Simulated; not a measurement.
# C2H5InS: one molecule under many settings, part 2 of 2

Gaussian basis; the settings change from run to run. The steps go on from the part before.

### Step 6. HSE06/def2-mTZVP

Options: multiplicity 3, finite nuclei, D3(BJ) dispersion.

The input, in.yaml:

```yaml
crystal:
  periodic: [false, false, false]
  atoms:
    - {symbol: S, position_ang: [-0.606242, 2.184812, 0.403540]}
    - {symbol: C, position_ang: [0.799658, 1.156730, 0.341683]}
    - {symbol: C, position_ang: [0.906707, -0.149314, 0.071151]}
    - {symbol: In, position_ang: [-0.648203, -1.519400, -0.402946]}
    - {symbol: H, position_ang: [-1.524402, 1.249504, 0.096813]}
    - {symbol: H, position_ang: [1.685085, 1.750006, 0.571213]}
    - {symbol: H, position_ang: [1.922928, -0.536475, 0.103233]}
    - {symbol: H, position_ang: [-0.247432, -3.162729, -0.719331]}
    - {symbol: H, position_ang: [-2.288088, -0.973124, -0.465356]}
basis:
  gaussian: {orbitals: def2-mTZVP, nuclear_model: gaussian}
magnetization: {spin_polarized: true, initial_magnetization: 2}
hamiltonian: {xc: {name: HSE06}, dispersion: d3bj}
output: {forces: true}
```

Started as:

```
> dft run in.yaml --threads 4 --pin off --events-out ev --progress --plain --max-ram 10444MiB
```

What it wrote:

```text
Functional definition: HSE06
  name "HSE06"
  cite "Heyd, Scuseria & Ernzerhof, J. Chem. Phys. 118, 8207 (2003) doi:10.1063/1.1564060"
  cite "Krukau, Vydrov, Izmaylov & Scuseria, J. Chem. Phys. 125, 224106 (2006) doi:10.1063/1.2404663"
  cite "Heyd & Scuseria, J. Chem. Phys. 120, 7274 (2004) doi:10.1063/1.1668634"
  cite "Ernzerhof & Perdew, J. Chem. Phys. 109, 3313 (1998) doi:10.1063/1.476928"
  cite "Perdew, Burke & Ernzerhof, Phys. Rev. Lett. 77, 3865 (1996) doi:10.1103/PhysRevLett.77.3865"
  parent pbe
  parameter a = 0.25
  parameter omega = 0.11/bohr
  # The whole range is PBE's own exchange, as in plane waves. The composition of these papers is wPBEh.
  exchange = pbe_x - a*pbe_x_sr(omega) + a*exact_x_sr(omega)
  correlation = pbe_c
1160 factors; integrals over basis functions are off by at most 1.1e-3 eV
112 factors; integrals over basis functions are off by at most 4.1e-7 eV
mean field evaluation 1: about -18138.5485 eV, gradient 5.2e1 eV
mean field evaluation 2: about -18049.6839 eV, gradient 1.2e2 eV
mean field evaluation 4: about -18153.0618 eV, gradient 1.0e1 eV
mean field evaluation 8: about -18153.6800 eV, gradient 4.3e-1 eV
mean field evaluation 16: about -18153.6820 eV, gradient 1.4e-3 eV
mean field -18153.68202121 eV, -667.1355092720 hartree, gradient 6.9e-5 eV, S^2 2.006990; 2 other end points of the search recorded, 0 dependent functions left out
the calculation of the forces begins
reference -18153.68208371 eV, -667.1355115687 hartree; 28, 26 occupied and 83, 85 virtual orbitals, 1160 factors
Total energy: -18153.84755179 eV, -667.1415924084 hartree
Atom 0 at    -0.606242     2.184812     0.403540 Å, force     0.788332    -0.745676    -0.070608 eV/Å
Atom 1 at     0.799658     1.156730     0.341683 Å, force     0.116553     6.117406     1.338384 eV/Å
Atom 2 at     0.906707    -0.149314     0.071151 Å, force    -0.442024    -4.921630    -1.115945 eV/Å
Atom 3 at    -0.648203    -1.519400    -0.402946 Å, force    -0.087682    -0.458773    -0.109425 eV/Å
Atom 4 at    -1.524402     1.249504     0.096813 Å, force    -0.262660    -0.280969    -0.091095 eV/Å
Atom 5 at     1.685085     1.750006     0.571213 Å, force    -0.142963     0.092378     0.003420 eV/Å
Atom 6 at     1.922928    -0.536475     0.103233 Å, force    -0.008492    -0.012966    -0.004781 eV/Å
Atom 7 at    -0.247432    -3.162729    -0.719331 Å, force     0.068595     0.018464     0.012377 eV/Å
Atom 8 at    -2.288088    -0.973124    -0.465356 Å, force    -0.029659     0.191766     0.037674 eV/Å
Dipole moment:     0.231507     0.596802     0.155678 e Å
```

Run time: 2.5 s. Hardware: 4 threads of Intel Xeon Platinum 8488C, shared host.

Largest force 6.263 eV/Å, dipole 3.16 D, ⟨S²⟩ 2.007.

### Step 7. r2SCANh/x2c-TZVPPall

This run has D3(BJ) dispersion.

Edit in.yaml of step 6 so:

```diff
@@ -13,5 +13,3 @@
 basis:
-  gaussian: {orbitals: def2-mTZVP, nuclear_model: gaussian}
-magnetization: {spin_polarized: true, initial_magnetization: 2}
-hamiltonian: {xc: {name: HSE06}, dispersion: d3bj}
-output: {forces: true}
+  gaussian: {orbitals: x2c-TZVPPall}
+hamiltonian: {xc: {name: r2SCANh}, dispersion: d3bj}
```

Launched as before.

What it wrote:

```text
Warning: the engine holds no damping parameters fitted to this dispersion correction and functional, so the run takes those fitted to r2scanh beside the three-body term, which d3bj leaves out (hamiltonian.dispersion, under Limitations)
Functional definition: r2SCANh
  name "r2SCANh"
  cite "Bursch, Neugebauer, Ehlert & Grimme, J. Chem. Phys. 156, 134105 (2022) doi:10.1063/5.0086040"
  cite "Furness, Kaplan, Ning, Perdew & Sun, J. Phys. Chem. Lett. 11, 8208 (2020) doi:10.1021/acs.jpclett.0c02405"
  cite "Furness, Kaplan, Ning, Perdew & Sun, J. Phys. Chem. Lett. 11, 9248 (2020) doi:10.1021/acs.jpclett.0c03077"
  parent r2scan
  parameter a = 0.1
  parameter k0 = 0.174
  parameter k1 = 0.065
  parameter a1 = 4.9479
  exchange = (1 - a)*r2scan_x(k0 = k0, k1 = k1, a1 = a1) + a*exact_x
  correlation = r2scan_c
1577 factors; their error is unknown
mean field evaluation 1: about -173039.5844 eV, gradient 6.6e1 eV
mean field evaluation 2: about -172985.6840 eV, gradient 1.3e2 eV
mean field evaluation 4: about -173049.3683 eV, gradient 2.0e1 eV
mean field evaluation 8: about -173050.3868 eV, gradient 3.2e-1 eV
mean field evaluation 16: about -173050.5342 eV, gradient 9.9e-4 eV
mean field -173050.53420499 eV, -6359.4898341682 hartree, gradient 2.4e-5 eV, S^2 0.000000; 0 other end points of the search recorded, 0 dependent functions left out
reference -173050.53421746 eV, -6359.4898346266 hartree; 41, 41 occupied and 193, 193 virtual orbitals, 1577 factors
Total energy: -173050.59959960 eV, -6359.4922373760 hartree
Relativity: scalar
```

Wall time 3.7 s (4 threads of Intel Xeon Platinum 8488C, shared host); peak memory 0.65 GiB.

### Step 8. r2SCAN/ANO-RCC-VTZP

Options: D3(BJ) with three-body dispersion.

Edit in.yaml of step 7 so:

```diff
@@ -13,3 +13,4 @@
 basis:
-  gaussian: {orbitals: x2c-TZVPPall}
-hamiltonian: {xc: {name: r2SCANh}, dispersion: d3bj}
+  gaussian: {orbitals: ANO-RCC-VTZP}
+hamiltonian: {xc: {name: r2SCAN}, dispersion: d3bjatm}
+output: {forces: true}
```

The command is unchanged.

What it wrote:

```text
Functional definition: r2SCAN
  name "r2SCAN"
  cite "Furness, Kaplan, Ning, Perdew & Sun, J. Phys. Chem. Lett. 11, 8208 (2020) doi:10.1021/acs.jpclett.0c02405"
  cite "Furness, Kaplan, Ning, Perdew & Sun, J. Phys. Chem. Lett. 11, 9248 (2020) doi:10.1021/acs.jpclett.0c03077"
  parent r2scan
  parameter k0 = 0.174
  parameter k1 = 0.065
  parameter a1 = 4.9479
  exchange = r2scan_x(k0 = k0, k1 = k1, a1 = a1)
  correlation = r2scan_c
1663 factors; their error is unknown
mean field evaluation 1: about -173035.4970 eV, gradient 6.9e1 eV
mean field evaluation 2: about -172963.8928 eV, gradient 1.5e2 eV
mean field evaluation 4: about -173045.8037 eV, gradient 2.4e1 eV
mean field evaluation 8: about -173047.3801 eV, gradient 1.4e-1 eV
mean field evaluation 16: about -173047.3216 eV, gradient 3.8e-3 eV
mean field -173047.32160897 eV, -6359.3717734421 hartree, gradient 3.0e-5 eV, S^2 0.000000; 0 other end points of the search recorded, 0 dependent functions left out
the calculation of the forces begins
reference -173047.32163827 eV, -6359.3717745188 hartree; 41, 41 occupied and 191, 191 virtual orbitals, 1663 factors
Total energy: -173047.38159079 eV, -6359.3739777335 hartree
Relativity: scalar
Atom 0 at    -0.606242     2.184812     0.403540 Å, force    -0.080436     0.154722     0.024494 eV/Å
Atom 1 at     0.799658     1.156730     0.341683 Å, force     0.152077     0.138001     0.047318 eV/Å
Atom 2 at     0.906707    -0.149314     0.071151 Å, force     0.027019    -0.235392    -0.048030 eV/Å
Atom 3 at    -0.648203    -1.519400    -0.402946 Å, force    -0.048319    -0.054100    -0.017207 eV/Å
Atom 4 at    -1.524402     1.249504     0.096813 Å, force    -0.024519    -0.043203    -0.011992 eV/Å
Atom 5 at     1.685085     1.750006     0.571213 Å, force    -0.027527     0.021558     0.001517 eV/Å
Atom 6 at     1.922928    -0.536475     0.103233 Å, force    -0.008432     0.012581     0.001501 eV/Å
Atom 7 at    -0.247432    -3.162729    -0.719331 Å, force     0.006165     0.010136     0.003341 eV/Å
Atom 8 at    -2.288088    -0.973124    -0.465356 Å, force     0.003972    -0.004303    -0.000942 eV/Å
Dipole moment:     0.103538    -0.052959     0.000404 e Å
```

Run time: 7 s. Hardware: 4 threads of Intel Xeon Platinum 8488C, shared host; peak memory 0.54 GiB.

Largest force 0.242 eV/Å, dipole 0.56 D.

### Step 9. SVWN5/def2-SVP

This run has coordinates scaled by 1.12.

The input, in.yaml:

```yaml
crystal:
  periodic: [false, false, false]
  atoms:
    - {symbol: S, position_ang: [-0.678992, 2.446989, 0.451965]}
    - {symbol: C, position_ang: [0.895617, 1.295538, 0.382685]}
    - {symbol: C, position_ang: [1.015512, -0.167231, 0.079689]}
    - {symbol: In, position_ang: [-0.725988, -1.701728, -0.451299]}
    - {symbol: H, position_ang: [-1.707331, 1.399445, 0.108431]}
    - {symbol: H, position_ang: [1.887295, 1.960006, 0.639759]}
    - {symbol: H, position_ang: [2.153680, -0.600852, 0.115621]}
    - {symbol: H, position_ang: [-0.277124, -3.542256, -0.805651]}
    - {symbol: H, position_ang: [-2.562658, -1.089899, -0.521198]}
basis:
  gaussian: {orbitals: def2-SVP}
hamiltonian: {xc: {name: SVWN5}}
output: {forces: true}
```

Same command.

What it wrote:

```text
Functional definition: SVWN5
  name "SVWN5"
  cite "Dirac, Proc. Camb. Phil. Soc. 26, 376 (1930) doi:10.1017/S0305004100016108"
  cite "Slater, Phys. Rev. 81, 385 (1951) doi:10.1103/PhysRev.81.385"
  cite "Vosko, Wilk & Nusair, Can. J. Phys. 58, 1200 (1980) doi:10.1139/p80-159"
  exchange = slater_x
  correlation = vwn5_c
1127 factors; their error is unknown
mean field evaluation 1: about -18079.9644 eV, gradient 5.8e1 eV
mean field evaluation 2: about -17988.5790 eV, gradient 1.4e2 eV
mean field evaluation 4: about -18085.1456 eV, gradient 4.0e1 eV
mean field evaluation 8: about -18089.7712 eV, gradient 3.5e-1 eV
mean field evaluation 16: about -18089.7281 eV, gradient 1.5e-3 eV
mean field -18089.72807554 eV, -664.7852451182 hartree, gradient 2.3e-5 eV, S^2 0.000000; 0 other end points of the search recorded, 0 dependent functions left out
the calculation of the forces begins
reference -18089.72811767 eV, -664.7852466663 hartree; 27, 27 occupied and 70, 70 virtual orbitals, 1127 factors
Total energy: -18089.72811767 eV, -664.7852466663 hartree
Atom 0 at    -0.678992     2.446989     0.451965 Å, force     0.968356    -3.460725    -0.637217 eV/Å
Atom 1 at     0.895617     1.295538     0.382685 Å, force     0.216359    -2.652806    -0.549776 eV/Å
Atom 2 at     1.015512    -0.167231     0.079689 Å, force     0.321597     3.528004     0.800087 eV/Å
Atom 3 at    -0.725988    -1.701728    -0.451299 Å, force     0.404454     0.476852     0.149356 eV/Å
Atom 4 at    -1.707331     1.399445     0.108431 Å, force     1.718820     1.439964     0.507245 eV/Å
Atom 5 at     1.887295     1.960006     0.639759 Å, force    -2.274613    -1.425162    -0.568323 eV/Å
Atom 6 at     2.153680    -0.600852     0.115621 Å, force    -2.468187     1.024886    -0.059783 eV/Å
Atom 7 at    -0.277124    -3.542256    -0.805651 Å, force    -0.328647     1.487857     0.290590 eV/Å
Atom 8 at    -2.562658    -1.089899    -0.521198 Å, force     1.441861    -0.418870     0.067821 eV/Å
Dipole moment:     0.055556    -0.135363    -0.022976 e Å
```

It took 0.45 s on 4 threads of Intel Xeon Platinum 8488C, shared host.

Largest force 3.650 eV/Å, dipole 0.71 D.

### Step 10. All runs side by side

```
               level  charge  multiplicity  geometry  functions  energy (eV)    time
     SPW92/def2-SVPD       0             1    shaken        139   -18091.801  0.75 s
    revPBE0/def2-SVP       0             1   relaxed         97   -18156.808   2.2 s
      RPBE/def2-SVPD       0             1   relaxed        139   -18160.017   0.9 s
    HSE06/def2-TZVPD       0             3   relaxed        221   -18154.295    12 s
    HSE06/def2-mTZVP       0             3   relaxed        111   -18153.848   2.5 s
r2SCANh/x2c-TZVPPall       0             1   relaxed        234  -173050.600   3.7 s
 r2SCAN/ANO-RCC-VTZP       0             1   relaxed        232  -173047.382     7 s
      SVWN5/def2-SVP       0             1    scaled         97   -18089.728  0.45 s
```

### Step 11. What came out

The summary covers parts 1 to 2.

| quantity | value |
| --- | --- |
| runs | 8 |
| quickest | SVWN5/def2-SVP, 0.45 s |
| slowest | HSE06/def2-TZVPD, 12 s |
| spread of total energies, same state and geometry | 154893.8 eV |

**Reading.** Run time spans a factor of 26, from SVWN5/def2-SVP to HSE06/def2-TZVPD. The jobs differ in tasks and options as well as level. The totals spread over 154894 eV; they can't be compared across methods or bases. Some of these runs are scalar-relativistic and others not, which shifts the totals of all-electron atoms past neon by several eV an atom and more; core potentials, where a basis has them, take the core out of the total altogether. At the PBE0-D4/def2-TZVP geometry and in the same state, the sound runs without point charges leave forces up to 0.24 eV/Å (r2SCAN/ANO-RCC-VTZP), against 3.6 eV/Å where the atoms were moved.
